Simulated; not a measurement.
# GaMe2I (C2H6GaI): a spread of methods and bases

How do the results and run time of GaMe2I (C2H6GaI) respond when the settings are drawn wide?

The runs use an electronic-structure code, Gaussian basis; the settings change from run to run.

1 further run of the same task is left out (set aside as unsound or not needed). Runs told in other sessions of the task aren't counted.

## Step 1: The relaxed structure

The structure was relaxed beforehand with r2SCAN-D4/def2-SVP. I takes a core potential in def2 sets; no spin-orbit term is included.

10 atoms, charge 0, spin multiplicity 1.

Atoms are counted from 1 here; the program's logs count them from 0.

Bond lengths: Ga1–C2 1.957 Å, Ga1–C6 1.957 Å, Ga1–I10 2.527 Å, C2–H3 1.103 Å, C2–H4 1.102 Å, C2–H5 1.099 Å, C6–H7 1.103 Å, C6–H8 1.102 Å, C6–H9 1.099 Å. Angles: C2–Ga1–C6 128.8°, C2–Ga1–I10 115.6°, C6–Ga1–I10 115.6°, Ga1–C2–H3 109.6°, Ga1–C2–H4 110.2°, Ga1–C2–H5 111.6°, H3–C2–H4 107.3°, H3–C2–H5 108.8°, H4–C2–H5 109.1°, Ga1–C6–H7 109.5°, Ga1–C6–H8 110.4°, Ga1–C6–H9 111.6°, H7–C6–H8 107.4°, H7–C6–H9 108.7°, H8–C6–H9 109.2°.

## Step 2: SVWN5/def2-SVP

Set apart from the defaults: charge +1, multiplicity 2.

The input, in.yaml:

```yaml
crystal:
  periodic: [false, false, false]
  atoms:
    - {symbol: Ga, position_ang: [-0.269809, -0.458402, -0.000657]}
    - {symbol: C, position_ang: [1.679727, -0.625200, -0.001277]}
    - {symbol: H, position_ang: [2.087272, -0.214914, 0.937576]}
    - {symbol: H, position_ang: [2.111040, -0.040248, -0.830150]}
    - {symbol: H, position_ang: [1.996175, -1.673083, -0.096751]}
    - {symbol: C, position_ang: [-1.360963, 1.165733, 0.006061]}
    - {symbol: H, position_ang: [-1.226930, 1.702381, -0.947950]}
    - {symbol: H, position_ang: [-1.036043, 1.842845, 0.812897]}
    - {symbol: H, position_ang: [-2.427788, 0.935821, 0.134244]}
    - {symbol: I, position_ang: [-1.552681, -2.634934, -0.013995]}
basis:
  gaussian: {orbitals: def2-SVP}
total_charge: 1
magnetization: {spin_polarized: true, initial_magnetization: 1}
hamiltonian: {xc: {name: SVWN5}}
scf: {omitted_lower_state_checks: [starts]}
output: {forces: true}
```

Started as:

```bash
dft run in.yaml --threads 4 --pin off --events-out ev --progress --plain --max-ram 3916MiB
```

Standard output, cut to the lines that bear on the results:

```text
Functional definition: SVWN5
  name "SVWN5"
  cite "Dirac, Proc. Camb. Phil. Soc. 26, 376 (1930) doi:10.1017/S0305004100016108"
  cite "Slater, Phys. Rev. 81, 385 (1951) doi:10.1103/PhysRev.81.385"
  cite "Vosko, Wilk & Nusair, Can. J. Phys. 58, 1200 (1980) doi:10.1139/p80-159"
[...]
1335 factors; their error is unknown
[...]
mean field -62521.15272713 eV, -2297.6099843627 hartree, gradient 7.5e-6 eV, S^2 0.750979; 0 other end points of the search recorded, 0 dependent functions left out
[...]
reference -62521.15276305 eV, -2297.6099856825 hartree; 37, 36 occupied and 79, 80 virtual orbitals, 1335 factors
Total energy: -62521.15276305 eV, -2297.6099856825 hartree
Atom 0 at    -0.269809    -0.458402    -0.000657 Å, force     0.020730     0.035633     0.001477 eV/Å
Atom 1 at     1.679727    -0.625200    -0.001277 Å, force     0.243844    -0.117410    -0.001865 eV/Å
Atom 2 at     2.087272    -0.214914     0.937576 Å, force    -0.173822     0.173458     0.393595 eV/Å
Atom 3 at     2.111040    -0.040248    -0.830150 Å, force    -0.175661     0.244069    -0.351222 eV/Å
Atom 4 at     1.996175    -1.673083    -0.096751 Å, force    -0.087966    -0.365744    -0.041618 eV/Å
Atom 5 at    -1.360963     1.165733     0.006061 Å, force    -0.220773     0.157152    -0.000922 eV/Å
Atom 6 at    -1.226930     1.702381    -0.947950 Å, force     0.223338    -0.071480    -0.399168 eV/Å
Atom 7 at    -1.036043     1.842845     0.812897 Å, force     0.309260    -0.032458     0.341896 eV/Å
Atom 8 at    -2.427788     0.935821     0.134244 Å, force    -0.275087    -0.254122     0.057065 eV/Å
Atom 9 at    -1.552681    -2.634934    -0.013995 Å, force     0.136138     0.230902     0.000762 eV/Å
Dipole moment:     0.412770     0.700755     0.002382 e Å
Checks for a lower state left out: starts
```

Run time: 1.6 s. Hardware: 4 threads of Arm Neoverse V1, shared host.

Largest force 0.464 eV/Å, ⟨S²⟩ 0.751.

## Step 3: wB97X-V/def2-mTZVP

Options: atoms shaken by 0.03 Å, density fitting with def2-universal-jkfit, high accuracy.

The input, in.yaml:

```yaml
crystal:
  periodic: [false, false, false]
  atoms:
    - {symbol: Ga, position_ang: [-0.271143, -0.466839, 0.035802]}
    - {symbol: C, position_ang: [1.683484, -0.639042, 0.055069]}
    - {symbol: H, position_ang: [2.066447, -0.128656, 0.939497]}
    - {symbol: H, position_ang: [2.131105, -0.041875, -0.830008]}
    - {symbol: H, position_ang: [2.008178, -1.664791, -0.117011]}
    - {symbol: C, position_ang: [-1.311109, 1.161199, 0.019391]}
    - {symbol: H, position_ang: [-1.237211, 1.682356, -0.944268]}
    - {symbol: H, position_ang: [-1.009952, 1.905815, 0.841762]}
    - {symbol: H, position_ang: [-2.424019, 0.934481, 0.127126]}
    - {symbol: I, position_ang: [-1.576108, -2.664466, -0.015846]}
basis:
  gaussian: {orbitals: def2-mTZVP, fitting: {mean_field: def2-universal-jkfit}}
hamiltonian: {xc: {name: wB97X-V}}
accuracy: high
scf: {omitted_lower_state_checks: [starts]}
output: {forces: true}
```

Same command.

Standard output, cut to the lines that bear on the results:

```text
Functional definition: wB97X-V
  name "wB97X-V"
  cite "Mardirossian & Head-Gordon, Phys. Chem. Chem. Phys. 16, 9904 (2014) doi:10.1039/C3CP54374A"
  cite "Becke, J. Chem. Phys. 107, 8554 (1997) doi:10.1063/1.475007"
  cite "Vydrov & Van Voorhis, J. Chem. Phys. 133, 244103 (2010) doi:10.1063/1.3521275"
[...]
      + integral(e_c_pw_opposite_spin*poly(b97_u_opposite, cos0, cos1)) + vv10(b, c)
[...]
742 factors; integrals over basis functions are off by at most 4.5e-1 eV
742 factors; integrals over basis functions are off by at most 7.1e-8 eV
[...]
mean field -62644.93997977 eV, -2302.1590819910 hartree, gradient 5.3e-8 eV, S^2 0.000000; 0 other end points of the search recorded, 0 dependent functions left out
[...]
reference -62644.93997957 eV, -2302.1590819839 hartree; 37, 37 occupied and 91, 91 virtual orbitals, 742 factors
Total energy: -62644.93997957 eV, -2302.1590819839 hartree
[...]
Atom 1 at     1.683484    -0.639042     0.055069 Å, force     0.329151     1.175512    -1.946903 eV/Å
Atom 2 at     2.066447    -0.128656     0.939497 Å, force     0.287552    -0.470447     0.222562 eV/Å
Atom 3 at     2.131105    -0.041875    -0.830008 Å, force    -0.799041    -0.741209     1.206732 eV/Å
Atom 4 at     2.008178    -1.664791    -0.117011 Å, force     0.170668    -0.002326     0.595200 eV/Å
Atom 5 at    -1.311109     1.161199     0.019391 Å, force    -1.578717     1.078285     0.966112 eV/Å
Atom 6 at    -1.237211     1.682356    -0.944268 Å, force     0.241206    -0.009576     0.109492 eV/Å
Atom 7 at    -1.009952     1.905815     0.841762 Å, force    -0.404089    -1.063293    -1.156487 eV/Å
Atom 8 at    -2.424019     0.934481     0.127126 Å, force     1.388961     0.279849     0.088724 eV/Å
Atom 9 at    -1.576108    -2.664466    -0.015846 Å, force     0.170776     0.326461     0.007225 eV/Å
Dipole moment:     0.297705     0.541620     0.001666 e Å
Checks for a lower state left out: starts
```

It took 26 s on 4 threads of Arm Neoverse V1, shared host; peak memory 0.62 GiB.

Largest force 2.298 eV/Å, dipole 2.97 D.

## Step 4: revPBE0/def2-SVP

The input, in.yaml:

```yaml
crystal:
  periodic: [false, false, false]
  atoms:
    - {symbol: Ga, position_ang: [-0.269809, -0.458402, -0.000657]}
    - {symbol: C, position_ang: [1.679727, -0.625200, -0.001277]}
    - {symbol: H, position_ang: [2.087272, -0.214914, 0.937576]}
    - {symbol: H, position_ang: [2.111040, -0.040248, -0.830150]}
    - {symbol: H, position_ang: [1.996175, -1.673083, -0.096751]}
    - {symbol: C, position_ang: [-1.360963, 1.165733, 0.006061]}
    - {symbol: H, position_ang: [-1.226930, 1.702381, -0.947950]}
    - {symbol: H, position_ang: [-1.036043, 1.842845, 0.812897]}
    - {symbol: H, position_ang: [-2.427788, 0.935821, 0.134244]}
    - {symbol: I, position_ang: [-1.552681, -2.634934, -0.013995]}
basis:
  gaussian: {orbitals: def2-SVP}
hamiltonian: {xc: {name: revPBE0}}
```

The command is unchanged.

Standard output, cut to the lines that bear on the results:

```text
Functional definition: revPBE0
  name "revPBE0"
  cite "Zhang & Yang, Phys. Rev. Lett. 80, 890 (1998) doi:10.1103/PhysRevLett.80.890"
  cite "Adamo & Barone, J. Chem. Phys. 110, 6158 (1999) doi:10.1063/1.478522"
  cite "Perdew, Burke & Ernzerhof, Phys. Rev. Lett. 77, 3865 (1996) doi:10.1103/PhysRevLett.77.3865"
[...]
1259 factors; integrals over basis functions are off by at most 1.2e-3 eV
[...]
mean field -62641.29194556 eV, -2302.0250192068 hartree, gradient 3.5e-5 eV, S^2 0.000000; 0 other end points of the search recorded, 0 dependent functions left out
reference -62641.29198130 eV, -2302.0250205199 hartree; 37, 37 occupied and 79, 79 virtual orbitals, 1259 factors
Total energy: -62641.29198130 eV, -2302.0250205199 hartree
```

Run time: 1.9 s. Hardware: 4 threads of Arm Neoverse V1, shared host.

## Step 5: B97M-V/def2-SVPD

Set apart from the defaults: multiplicity 3, restricted open-shell orbitals.

in.yaml, as its differences from that of step 4:

```diff
@@ -14,3 +14,5 @@
 basis:
-  gaussian: {orbitals: def2-SVP}
-hamiltonian: {xc: {name: revPBE0}}
+  gaussian: {orbitals: def2-SVPD}
+magnetization: {spin_polarized: false, initial_magnetization: 2}
+hamiltonian: {xc: {name: B97M-V}}
+output: {forces: true}
```

The command is unchanged.

Standard output, cut to the lines that bear on the results:

```text
Functional definition: B97M-V
  name "B97M-V"
  cite "Mardirossian & Head-Gordon, J. Chem. Phys. 142, 074111 (2015) doi:10.1063/1.4907719"
  cite "Becke, J. Chem. Phys. 107, 8554 (1997) doi:10.1063/1.475007"
  cite "Vydrov & Van Voorhis, J. Chem. Phys. 133, 244103 (2010) doi:10.1063/1.3521275"
  # Of w^i u^j: cxij and so on, Table III.
[...]
  gx(w, u) = cx00 + cx01*u + cx02*u^2 + (cx10 + cx11*u)*w
  gss(w, u) = css00 + css02*u^2 + css10*w + (css32*w^3 + css42*w^4)*u^2
  gos(w, u) = cos00 + cos01*u + cos03*u^3 + cos10*w + cos32*w^3*u^2
[...]
      + integral(e_c_pw_mod_opposite_spin*gos(b97_w_opposite, b97_u_opposite)) + vv10(b, c)
1518 factors; their error is unknown
[...]
mean field -62629.41783105 eV, -2301.5886535468 hartree, gradient 1.4e-5 eV, S^2 2.000000; 10 other end points of the search recorded, 0 dependent functions left out
[...]
Atom 0 at    -0.269809    -0.458402    -0.000657 Å, force    -0.094542    -0.164990     0.030205 eV/Å
Atom 1 at     1.679727    -0.625200    -0.001277 Å, force     1.388748     0.158805     0.102674 eV/Å
Atom 2 at     2.087272    -0.214914     0.937576 Å, force    -0.183263    -0.150987    -0.133445 eV/Å
Atom 3 at     2.111040    -0.040248    -0.830150 Å, force    -0.222918    -0.182329     0.064956 eV/Å
Atom 4 at     1.996175    -1.673083    -0.096751 Å, force    -0.194208     0.170466    -0.009064 eV/Å
Atom 5 at    -1.360963     1.165733     0.006061 Å, force    -0.546002     1.283616    -0.159207 eV/Å
Atom 6 at    -1.226930     1.702381    -0.947950 Å, force    -0.043072    -0.215541     0.147240 eV/Å
Atom 7 at    -1.036043     1.842845     0.812897 Å, force    -0.045217    -0.297118    -0.052538 eV/Å
Atom 8 at    -2.427788     0.935821     0.134244 Å, force     0.244856    -0.085693     0.014634 eV/Å
Atom 9 at    -1.552681    -2.634934    -0.013995 Å, force    -0.304382    -0.516228    -0.005455 eV/Å
Dipole moment:     0.024284     0.041866    -0.004079 e Å
```

Wall time 60 s (4 threads of Arm Neoverse V1, shared host); peak memory 0.74 GiB.

Largest force 1.404 eV/Å, dipole 0.23 D.

## Step 6: The runs in one table

```tsv
level	charge	multiplicity	geometry	functions	energy (eV)	time
SVWN5/def2-SVP	1	2	relaxed	116	-62521.153	1.6 s
wB97X-V/def2-mTZVP	0	1	shaken	128	-62644.940	26 s
revPBE0/def2-SVP	0	1	relaxed	116	-62641.292	1.9 s
B97M-V/def2-SVPD	0	3	relaxed	161	-62629.418	60 s
```

## Step 7: Summary of results

| quantity | value |
| --- | --- |
| runs | 4 |
| quickest | SVWN5/def2-SVP, 1.6 s |
| slowest | B97M-V/def2-SVPD, 60 s |

What this shows: The runs differ in state or geometry as well as level, so their energies can't be set against each other. Run time spans a factor of 38, from SVWN5/def2-SVP to B97M-V/def2-SVPD. The jobs differ in tasks and options as well as level.
